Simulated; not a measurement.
# Ionisation of La: one atom, several choices of exchange strength α

Aim: the ionisation energy of La ([Xe] 5d1 6s2) to La⁺ ([Xe] 5d2) for each choice of exchange strength α, and which comes nearest the tabulated value.

The numbers are computed with a radial shooting solver on a logarithmic mesh, Libxc functionals (scalar-relativistic Kohn-Sham, spin-polarised, spherical densities, finite nucleus; open shells are filled with parallel spins first), except any that are marked as measured or tabulated.

### 1 Starting point

```
element       : lanthanum (Z = 57)
charge        : 0
electrons     : 57
configuration : [Xe] 5d1 6s2
ion           : La⁺, [Xe] 5d2
choices       : α = 0.658; α = 0.667; α = 0.698; α = 0.731; α = 0.802; α = 0.804; α = 1.018
```

Outer shells as boxes (Hund's rule):

La
```
[Xe] core
5d [↑ ][  ][  ][  ][  ]
6s [↑↓]
```

La⁺
```
[Xe] core
5d [↑ ][↑ ][  ][  ][  ]
```

### 2 α = 0.658: La

The run's settings:

```text
Z 57
configuration [Xe] 5d1 6s2
relativity scalar-relativistic
functional xalpha 0.658
spin polarised
nucleus finite rms 4.855 fm
c 137.035999084
```

### 3 α = 0.658: La⁺

Input: that of step 2 with these lines changed.

```diff
@@ -1,3 +1,3 @@
 Z 57
-configuration [Xe] 5d1 6s2
+configuration [Xe] 5d2
 relativity scalar-relativistic
```

### 4 α = 0.667: La

The run's settings:

```text
Z 57
configuration [Xe] 5d1 6s2
relativity scalar-relativistic
functional xalpha 0.667
spin polarised
nucleus finite rms 4.855 fm
c 137.035999084
```

### 5 α = 0.667: La⁺

Input: that of step 4 with these lines changed.

```diff
@@ -1,3 +1,3 @@
 Z 57
-configuration [Xe] 5d1 6s2
+configuration [Xe] 5d2
 relativity scalar-relativistic
```

### 6 α = 0.698: La

The run's settings:

```text
Z 57
configuration [Xe] 5d1 6s2
relativity scalar-relativistic
functional xalpha 0.698
spin polarised
nucleus finite rms 4.855 fm
c 137.035999084
```

### 7 α = 0.698: La⁺

Input: that of step 6 with these lines changed.

```diff
@@ -1,3 +1,3 @@
 Z 57
-configuration [Xe] 5d1 6s2
+configuration [Xe] 5d2
 relativity scalar-relativistic
```

### 8 α = 0.731: La

The run's settings:

```text
Z 57
configuration [Xe] 5d1 6s2
relativity scalar-relativistic
functional xalpha 0.731
spin polarised
nucleus finite rms 4.855 fm
c 137.035999084
```

### 9 α = 0.731: La⁺

Input: that of step 8 with these lines changed.

```diff
@@ -1,3 +1,3 @@
 Z 57
-configuration [Xe] 5d1 6s2
+configuration [Xe] 5d2
 relativity scalar-relativistic
```

### 10 α = 0.802: La

The run's settings:

```text
Z 57
configuration [Xe] 5d1 6s2
relativity scalar-relativistic
functional xalpha 0.802
spin polarised
nucleus finite rms 4.855 fm
c 137.035999084
```

### 11 α = 0.802: La⁺

Input: that of step 10 with these lines changed.

```diff
@@ -1,3 +1,3 @@
 Z 57
-configuration [Xe] 5d1 6s2
+configuration [Xe] 5d2
 relativity scalar-relativistic
```

### 12 α = 0.804: La

The run's settings:

```text
Z 57
configuration [Xe] 5d1 6s2
relativity scalar-relativistic
functional xalpha 0.804
spin polarised
nucleus finite rms 4.855 fm
c 137.035999084
```

### 13 α = 0.804: La⁺

Input: that of step 12 with these lines changed.

```diff
@@ -1,3 +1,3 @@
 Z 57
-configuration [Xe] 5d1 6s2
+configuration [Xe] 5d2
 relativity scalar-relativistic
```

### 14 α = 1.018: La

The run's settings:

```text
Z 57
configuration [Xe] 5d1 6s2
relativity scalar-relativistic
functional xalpha 1.018
spin polarised
nucleus finite rms 4.855 fm
c 137.035999084
```

### 15 α = 1.018: La⁺

Input: that of step 14 with these lines changed.

```diff
@@ -1,3 +1,3 @@
 Z 57
-configuration [Xe] 5d1 6s2
+configuration [Xe] 5d2
 relativity scalar-relativistic
```

**Question.** What will these runs give? Wanted: for each run, exchange strength α; E(La); Δ-SCF; −ε(HOMO); <r> HOMO; error.

**Answer**, as computed:

```csv
exchange strength α,E(La) (hartree),Δ-SCF (eV),−ε(HOMO) (eV),<r> HOMO (bohr),error (eV)
α = 0.658,-8478.5291,5.098,2.460,3.065,-0.48
α = 0.667,-8481.1162,5.099,2.528,3.050,-0.48
α = 0.698,-8490.0331,5.099,2.765,3.001,-0.48
α = 0.731,-8499.5349,5.097,3.002,4.532,-0.48
α = 0.802,-8520.0120,5.081,3.290,4.446,-0.50
α = 0.804,-8520.5894,5.081,3.298,4.443,-0.50
α = 1.018,-8582.5917,4.951,4.248,4.201,-0.63
```

What this shows: The NIST Atomic Spectra Database lists 5.577 eV (measured). The smallest miss is that of α = 0.698 (-0.48 eV), the largest that of α = 1.018 (-0.63 eV). The ionisation energies span 0.15 eV, the total energies of La 2832 eV: most of the change in the total cancels in the difference. α = 2/3 is LDA exchange; there is no correlation term. The central value is not crossed in this range. Open shells are spherical and high-spin; term and fine-structure splittings are not resolved. Spin-orbit splitting is averaged out at the scalar-relativistic level. The highest level changes shell from one choice to another, so −ε(HOMO) and Δ-SCF need not concern the same electron.

**Sources of the measured values.**

From NIST Atomic Spectra Database: ionisation energy of La 5.5769 ± 0.0006 eV.

Timing: 14 timed runs behind this took 0.25 to 0.29 s of wall time each (median 0.28 s), on one thread (processor not recorded).
